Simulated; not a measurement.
# A point defect in Si: Ga on a Si site

A defect calculation: Ga on a Si site in Si, supercell of 32 sites.

Computed with an electronic-structure code (DFT PBE, scalar-relativistic, plane waves, PAW, unless a step's input says otherwise).

## 1. Starting point

Symmetry: Fd-3m, No. 227, cubic system. Conventional cell: a = 5.444 Å, b = 5.444 Å, c = 5.444 Å, α = 90.00°, β = 90.00°, γ = 90.00°. Si (site symmetry -43m) is surrounded by 4 Si at 2.36 Å.

Structure file:

```
Si
1.0
     0.00000    2.72185    2.72185
     2.72185    0.00000    2.72185
     2.72185    2.72185    0.00000
Si
2
Direct
  0.75000 0.75000 0.75000
  0.50000 0.50000 0.50000
```

Source of the structure: the Materials Project (structure only).

## 2. Quick check of gap, pressure and forces

input.yaml reads:

```yaml
crystal:
  lattice:
    - [0.0, 2.72185119, 2.72185119]
    - [2.72185119, 0.0, 2.72185119]
    - [2.72185119, 2.72185119, 0.0]
  atoms:
    - { symbol: Si, position: [0.75, 0.75, 0.75] }
    - { symbol: Si, position: [0.5, 0.5, 0.5] }
basis:
  ecutwfc: 420
kpoints:
  mp_grid: { grid: [6, 6, 6] }
hamiltonian:
  xc: pbe
scf:
  occupations: { method: gaussian, width: 0.1 }
output:
  forces: true
  stress: true
  eigenvalues: true
```

On the command line:

```console
> dft run input.yaml --threads 4 --pin off --max-ram 8192MiB --backend cpu --events-out ev --progress --plain --runs-dir out
```

Output, shortened:

```text
[...]
SCF converged after 6 iterations
Free energy (F): -1271.594045 eV
[...]
E sigma→0 (E₀):  -1271.594045 eV
Fermi energy:    6.515569 eV
[...]
--- Forces (eV/Å), atoms counted from 1 ---
  atom   1  Si     0.00000000    -0.00000000     0.00000000
  atom   2  Si     0.00000000    -0.00000000    -0.00000000
[...]
--- Stress (GPa, compression-positive) ---
        1.405458      -0.000000      -0.000000
       -0.000000       1.405458       0.000000
        0.000000      -0.000000       1.405458
  P = ⅓ Tr σ = 1.4055 GPa (14.055 kbar)
--- Band table (eV; the first three rows and the last of 16) ---
  k-point 0: bands = ["-5.7515", "6.1624", "6.1624", "6.1624", "8.7170", "8.7170", "8.7170", "9.4446"]
[...]
```

It took 1.9 s on 4 threads of Intel Xeon at 2.70GHz, shared host; peak memory 0.28 GiB.

Read-out: pressure 1.4 GPa, largest force 0.00 eV/Å, gap on this mesh 0.72 eV. By this gap the next run takes a mesh of 8×8×8 and a smearing of 0.02 eV.

## 3. Relaxing cell and atoms

input.yaml: that of step 2 with these lines changed.

```diff
@@ -11,3 +11,3 @@
 kpoints:
-  mp_grid: { grid: [6, 6, 6] }
+  mp_grid: { grid: [8, 8, 8] }
 hamiltonian:
@@ -15,3 +15,3 @@
 scf:
-  occupations: { method: gaussian, width: 0.1 }
+  occupations: { method: gaussian, width: 0.02 }
 output:
@@ -20 +20,6 @@
   eigenvalues: true
+relax:
+  adjacent_minimum: "off"
+  f_tol: 0.005
+  max_steps: 80
+  cell: { stress_tol: 0.05 }
```

On the command line:

```console
> dft run input.yaml --threads 4 --pin off --max-ram 8192MiB --backend cpu --events-out ev --progress --plain --runs-dir out
```

Output:

```text
Warning: RAYON_NUM_THREADS=4 ignored (pool sized by the plan → 4); use --threads N
Engine: dft, x86_64-unknown-linux-gnu
Pseudopotentials: kind: paw
Pseudopotential: Si, paw, valence charge 4, recommended cutoff 420 eV (normal), Si.paw
Functional definition: PBE
  parameter kappa = 0.804
  parameter beta = 0.06672455060314922
  exchange = pbe_x(kappa = kappa, mu = beta*pi^2/3)
  correlation = pbe_c(beta = beta)
Crystal: 2 atoms, lattice volume = 40.330 Å³
Basis set: ecut = 420 eV, 749 PW (Γ), exchange–correlation on 54×54×54 points (8 copies of the dense FFT grid, shifted against one another)
Bands: 8, of which v1, the nominal top of the filled ones, is band 4 counted from 1 (3 counted from 0)
Symmetry: 48 space group operations
Space group: Fd-3m (ITA 227), of the structure as read, at distance tolerance 3.4e-5 Å
k-points: 29 of 512
Non-local potential: Si, projectors of the file, l = 0: 2, l = 1: 2, l = 2: 2
PAW form: soft (Blöchl's): semilocal exchange-correlation on the pseudo side does not see the compensation charge
PAW one-centre angular grid: Si, 110 points (default); XC on 64 Gauss nodes
Initial density: superposition of atomic densities (neutral atoms: chi_scale 0, normalization atom), corrected by the library's trained network
Initial wavefunctions: pseudopotential atomic-orbital guess
Functional: x = pbe(κ = 0.804, μ = 0.2195149727645171), c = pbe(β = 0.06672455060314922)
SCF iter   1: F=—  HF=-1271.613621 eV  |F-HF|=—  |Δ(HF+E_count)|=         —  Δρ=1.14e-3  dr2=2.88e-4  ethr=1.77e-3  ⟨swp⟩=6.2  Hψ=2108  notcnv=0
preconditioner: auto → none  [insulator: Δε(μ)=0.625 eV  Ē_g=9.448 eV  σ=0.020 eV  W_gap=1.00  n_scr=8 (ndim 8)  ℏωp=16.5 eV  f_vac=0.000  D(μ)=0.00/eV (n_scr^D=0)  ε∞_Penn≈4.1]
SCF iter   2: F=—  HF=-1271.613993 eV  |F-HF|=—  |Δ(HF+E_count)|=   3.71e-4  Δρ=4.77e-4  dr2=4.71e-5  ethr=3.60e-6  ⟨swp⟩=2.1  Hψ=603  notcnv=0
SCF iter   3: F=—  HF=-1271.614035 eV  |F-HF|=—  |Δ(HF+E_count)|=   4.24e-5  Δρ=9.18e-5  dr2=2.16e-6  ethr=5.89e-7  ⟨swp⟩=2.1  Hψ=349  notcnv=0
SCF iter   4: F=—  HF=-1271.614036 eV  |F-HF|=—  |Δ(HF+E_count)|=   1.30e-6  Δρ=1.99e-5  dr2=1.20e-7  ethr=2.70e-8  ⟨swp⟩=2.0  Hψ=348  notcnv=0
iter 5 did not close the SCF: its close was put off for the readings that it lacked (scf_convergence_deferred on its scf_iter line)
SCF iter   5: F=-1271.614036 eV  HF=-1271.614036 eV  |F-HF|=8.12e-10  |Δ(HF+E_count)|=   2.68e-8  Δρ=2.52e-6  dr2=1.16e-9  ethr=1.50e-9  ⟨swp⟩=2.0  Hψ=348  notcnv=0
SCF iter   6: F=-1271.614036 eV  HF=-1271.614036 eV  |F-HF|=4.55e-12  |Δ(HF+E_count)|=  7.71e-10  Δρ=3.11e-7  dr2=2.45e-11  ethr=1.45e-11  ⟨swp⟩=1.1  Hψ=710  notcnv=0
SCF 1 converged in 6 iterations: F = -1271.614036 eV  dr2 = 2.45e-11
relax step   1: F+E_penalty+E_count = -1271.61403627 eV  Δ(F+E_penalty+E_count) = +0.000e0 eV  max|allowed force component| = 1.388e-17 eV/Å  Δτ_max = 0.0000 Å  P = +1.343 GPa  Ω = 40.330 Å³  (6 SCF iters, dr2 threshold 1.00e-7 eV, accepted)
Crystal: 2 atoms, lattice volume = 40.778 Å³
Basis set: ecut = 420 eV, 821 PW (Γ), exchange–correlation on 54×54×54 points (8 copies of the dense FFT grid, shifted against one another)
Initial density: handed on by an earlier stage of this run
Initial wavefunctions: those handed on with the density
iter 1 solved again at ethr=2.76e-6 eV; its pass at ethr=3.10e-3 eV (dr2=2.21e-4 eV) is discarded
SCF iter   1: F=—  HF=-1271.616352 eV  |F-HF|=—  |Δ(HF+E_count)|=         —  Δρ=6.30e-4  dr2=2.28e-4  ethr=2.76e-6  ⟨swp⟩=2.7  Hψ=2163  notcnv=0
preconditioner: auto → none  [insulator: Δε(μ)=0.638 eV  Ē_g=9.393 eV  σ=0.020 eV  W_gap=1.00  n_scr=8 (ndim 8)  ℏωp=16.4 eV  f_vac=0.000  D(μ)=0.00/eV (n_scr^D=0)  ε∞_Penn≈4.1]
SCF iter   2: F=—  HF=-1271.616294 eV  |F-HF|=—  |Δ(HF+E_count)|=   5.77e-5  Δρ=2.52e-4  dr2=3.25e-5  ethr=2.76e-6  ⟨swp⟩=1.3  Hψ=254  notcnv=0
SCF iter   3: F=—  HF=-1271.616284 eV  |F-HF|=—  |Δ(HF+E_count)|=   1.06e-5  Δρ=2.75e-5  dr2=2.29e-7  ethr=4.06e-7  ⟨swp⟩=2.1  Hψ=348  notcnv=0
SCF iter   4: F=-1271.616284 eV  HF=-1271.616284 eV  |F-HF|=5.56e-9  |Δ(HF+E_count)|=   2.34e-7  Δρ=2.83e-6  dr2=2.48e-9  ethr=2.50e-9  ⟨swp⟩=5.0  Hψ=1232  notcnv=0
SCF 2 converged in 4 iterations: F = -1271.616284 eV  dr2 = 2.48e-9
relax step   2: F+E_penalty+E_count = -1271.61628412 eV  Δ(F+E_penalty+E_count) = -2.248e-3 eV  max|allowed force component| = 6.245e-17 eV/Å  Δτ_max = 0.0000 Å  P = +0.318 GPa  Ω = 40.778 Å³  energy of the carried Pulay correction = -6.220e-5 eV  (4 SCF iters, dr2 threshold 2.00e-7 eV, accepted)
Crystal: 2 atoms, lattice volume = 40.919 Å³
iter 1 solved again at ethr=2.67e-7 eV; its pass at ethr=3.10e-3 eV (dr2=2.14e-5 eV) is discarded
SCF iter   1: F=—  HF=-1271.616418 eV  |F-HF|=—  |Δ(HF+E_count)|=         —  Δρ=1.95e-4  dr2=2.21e-5  ethr=2.67e-7  ⟨swp⟩=2.2  Hψ=2113  notcnv=0
preconditioner: auto → none  [insulator: Δε(μ)=0.647 eV  Ē_g=9.377 eV  σ=0.020 eV  W_gap=1.00  n_scr=8 (ndim 8)  ℏωp=16.4 eV  f_vac=0.000  D(μ)=0.00/eV (n_scr^D=0)  ε∞_Penn≈4.1]
SCF iter   2: F=—  HF=-1271.616408 eV  |F-HF|=—  |Δ(HF+E_count)|=   9.73e-6  Δρ=7.88e-5  dr2=3.20e-6  ethr=2.67e-7  ⟨swp⟩=1.3  Hψ=254  notcnv=0
SCF iter   3: F=-1271.616408 eV  HF=-1271.616408 eV  |F-HF|=2.12e-8  |Δ(HF+E_count)|=   5.00e-7  Δρ=8.73e-6  dr2=2.27e-8  ethr=2.50e-9  ⟨swp⟩=3.2  Hψ=1007  notcnv=0
SCF 3 converged in 3 iterations: F = -1271.616408 eV  dr2 = 2.27e-8
relax step   3: F+E_penalty+E_count = -1271.61640766 eV  Δ(F+E_penalty+E_count) = -1.235e-4 eV  max|allowed force component| = 9.252e-17 eV/Å  Δτ_max = 0.0000 Å  P = +0.007 GPa  Ω = 40.919 Å³  energy of the carried Pulay correction = -8.164e-5 eV  (3 SCF iters, dr2 threshold 2.00e-7 eV, accepted)
Initial wavefunctions: pseudopotential atomic-orbital guess (no wavefunctions were taken with the density)
iter 1 solved again at ethr=1.03e-7 eV; its pass at ethr=3.10e-3 eV (dr2=8.23e-6 eV) is discarded
SCF iter   1: F=—  HF=-1271.616504 eV  |F-HF|=—  |Δ(HF+E_count)|=         —  Δρ=1.30e-5  dr2=2.64e-8  ethr=1.03e-7  ⟨swp⟩=3.0  Hψ=2827  notcnv=0
preconditioner: auto → none  [insulator: Δε(μ)=0.649 eV  Ē_g=9.378 eV  σ=0.020 eV  W_gap=1.00  n_scr=8 (ndim 8)  ℏωp=16.4 eV  f_vac=0.000  D(μ)=0.00/eV (n_scr^D=0)  ε∞_Penn≈4.1]
SCF iter   2: F=—  HF=-1271.616497 eV  |F-HF|=—  |Δ(HF+E_count)|=   7.05e-6  Δρ=6.67e-6  dr2=7.32e-9  ethr=3.30e-10  ⟨swp⟩=2.5  Hψ=352  notcnv=0
SCF iter   3: F=—  HF=-1271.616497 eV  |F-HF|=—  |Δ(HF+E_count)|=   4.26e-8  Δρ=4.50e-7  dr2=5.18e-11  ethr=9.16e-11  ⟨swp⟩=2.0  Hψ=347  notcnv=0
SCF iter   4: F=-1271.616497 eV  HF=-1271.616497 eV  |F-HF|=8.64e-12  |Δ(HF+E_count)|=  3.68e-11  Δρ=1.52e-7  dr2=3.65e-12  ethr=1.00e-12  ⟨swp⟩=5.9  Hψ=918  notcnv=0
SCF 4 converged in 4 iterations: F = -1271.616497 eV  dr2 = 3.65e-12
relax step   4: F+E_penalty+E_count = -1271.61649663 eV  Δ(F+E_penalty+E_count) = -8.897e-5 eV  max|allowed force component| = 2.776e-17 eV/Å  Δτ_max = 0.0000 Å  P = +0.012 GPa  Ω = 40.919 Å³  stress off target by 1.15e-2 GPa  SCF on the basis re-selected at this cell (its energy is not comparable with the rows above)  (4 SCF iters)
basis re-selected at this cell: Δ(F+E_penalty+E_count) = -8.897e-5 eV, ΔP = +0.004 GPa vs the last step (what re-selecting the basis moved, of the pressure what is left beyond the Pulay correction that the steps carried, after the strain that the cell walked since its last selection, with what the two solves' SCF thresholds leave and, on support functions, any second-order correction that the steps lacked; it is no measure of the basis error at this ecutwfc). This SCF's stress stands 1.15e-2 GPa from its target on what of the cell is left free (relax.cell.stress_tol is 5.00e-2 GPa) and its largest allowed force component is 2.78e-17 eV/Å (relax.f_tol is 5.00e-3 eV/Å): within both
SCF converged after 4 iterations
Free energy (F): -1271.616497 eV
Harris-Foulkes:  -1271.616497 eV  (|F-HF|=8.64e-12)
Internal energy: -1271.616497 eV  (E = F + TS)
E sigma→0 (E₀):  -1271.616497 eV
Fermi energy:    6.329239 eV
--- Per-component energies (eV) ---
  E_band       = 8.031159
  E_kinetic    = 80.156527
  E_local      = -56.161367  (includes V_loc(G=0)·N_el)
  E_nonlocal   = 51.743674
  E_hartree    = 15.187325
  E_xc         = -110.122673
  E_vxc        = -93.154806  (∫ρ·V_xc dr)
  E_paw        = -1025.533991  (= ΣΔE_a)
  E_vpaw       = -4.927528  (= ΣTr[D̂ρ^β])
  E_aug_tail   = 0.000013  (compensation charges beyond the density's cutoff)
  E_ewald      = -226.886004
  E_smearing   = -0.000000  (= −TS)
  E_closure    = 0.000000  (closes the sum)
  Σ components = -1271.616497   (vs F -1271.616497, Δ=0.00e0)
--- Forces (eV/Å), atoms counted from 1 ---
  atom   1  Si     0.00000000     0.00000000     0.00000000
  atom   2  Si    -0.00000000    -0.00000000    -0.00000000
  max |Σ_I F_I| component: 6.94e-18 eV/Å
--- Stress (GPa, compression-positive) ---
        0.011541      -0.000000      -0.000000
       -0.000000       0.011541      -0.000000
       -0.000000      -0.000000       0.011541
  P = ⅓ Tr σ = 0.0115 GPa (0.115 kbar)
--- Band table (eV; the first three rows and the last of 29) ---
  k-point 0: bands = ["-5.8086", "6.0052", "6.0052", "6.0052", "8.5564", "8.5564", "8.5564", "9.1216"]
  k-point 1: bands = ["-5.6083", "4.4126", "5.7223", "5.7223", "8.4404", "8.9720", "8.9720", "10.5251"]
  k-point 2: bands = ["-5.0242", "2.1175", "5.2593", "5.2593", "7.9566", "9.4903", "9.4903", "12.7442"]
  k-point 28: bands = ["-1.5884", "-1.5884", "2.2449", "2.2449", "10.2743", "10.2743", "10.9285", "10.9285"]
--- Relaxed structure (3 steps of the walk, 3 accepted, 1 SCFs on fresh bases) ---
  F+E_penalty+E_count = -1271.61649663 eV   max|allowed force component| = 2.776e-17 eV/Å   (the final SCF, on the basis selected at the relaxed cell)
  cell:  # Å, volume = 40.9189 Å³
    - [-1.1209818472370299e-33, 2.7350468812230857, 2.7350468812230857]
    - [2.7350468812230857, -9.299053960034451e-34, 2.7350468812230857]
    - [2.7350468812230857, 2.7350468812230857, 2.5476860164477946e-34]
  atoms:
    - { symbol: Si, position: [0.7499999999999999, 0.7499999999999999, 0.7499999999999999] }
    - { symbol: Si, position: [0.5, 0.5, 0.5] }
```

Run time: 2.1 s. Hardware: 4 threads of Intel Xeon at 2.70GHz, shared host; peak memory 0.32 GiB.

The steps of the relaxation:

```csv
step,E - E(step 1) (eV/cell),largest force component (eV/Å),pressure (GPa),volume (Å³)
1,0.0000,0.0000,1.34,40.33
2,-0.0022,0.0000,0.32,40.78
3,-0.0024,0.0000,0.01,40.92
4,-0.0025,0.0000,0.01,40.92
```

Step 1 is the start. Step 4 repeats the geometry before it on a plane-wave basis chosen anew for that cell, so its energy need not be comparable with the rows above.

Lengths and angles in the start's conventional setting:

|  | before | after | change |
| --- | --- | --- | --- |
| a (Å) | 5.444 | 5.470 | +0.5 % |
| b (Å) | 5.444 | 5.470 | +0.5 % |
| c (Å) | 5.444 | 5.470 | +0.5 % |
| volume (Å³/atom) | 20.16 | 20.46 | +1.5 % |
| shortest distance (Å) | 2.357 | 2.369 | +0.5 % |
| space group (0.01 Å) | Fd-3m | Fd-3m | same |

The run keeps the 48 symmetry operations of the start, so it could not have lowered the symmetry.

## 4. Band edges over the zone of the host

input.yaml reads:

```yaml
crystal:
  lattice:
    - [0.0, 2.7350468812, 2.7350468812]
    - [2.7350468812, 0.0, 2.7350468812]
    - [2.7350468812, 2.7350468812, 0.0]
  atoms:
    - { symbol: Si, position: [0.75, 0.75, 0.75] }
    - { symbol: Si, position: [0.5, 0.5, 0.5] }
basis:
  ecutwfc: 420
  xc_grid: 2
kpoints:
  mp_grid: { grid: [8, 8, 8] }
  band_path: { path: [VBM, CBM], npoints: 2 }
hamiltonian:
  xc: pbe
scf:
  occupations: { method: gaussian, width: 0.01 }
output:
  forces: true
  stress: true
  eigenvalues: true
```

On the command line:

```console
> dft run input.yaml --threads 4 --pin off --max-ram 8192MiB --backend cpu --events-out ev --progress --plain --runs-dir out
```

Output, shortened:

```text
[...]
SCF converged after 6 iterations
Free energy (F): -1271.616497 eV
[...]
E sigma→0 (E₀):  -1271.616497 eV
Fermi energy:    6.329399 eV
[...]
--- Forces (eV/Å), atoms counted from 1 ---
  atom   1  Si    -0.00000000     0.00000000     0.00000000
  atom   2  Si     0.00000000     0.00000000     0.00000000
[...]
--- Stress (GPa, compression-positive) ---
        0.011548      -0.000000      -0.000000
       -0.000000       0.011548      -0.000000
        0.000000       0.000000       0.011548
  P = ⅓ Tr σ = 0.0115 GPa (0.115 kbar)
--- Band table (eV; the first three rows and the last of 29) ---
  k-point 0: bands = ["-5.8086", "6.0052", "6.0052", "6.0052", "8.5564", "8.5564", "8.5564", "9.1216"]
[...]
```

Wall time 3.1 s (4 threads of Intel Xeon at 2.70GHz, shared host); peak memory 0.3 GiB.

Valence top (0.000, 0.000, 0.000), conduction bottom (0.000, 0.419, 0.419) in fractional k; the gap is 0.608 eV.

(Part 1 of 3 ends here.)
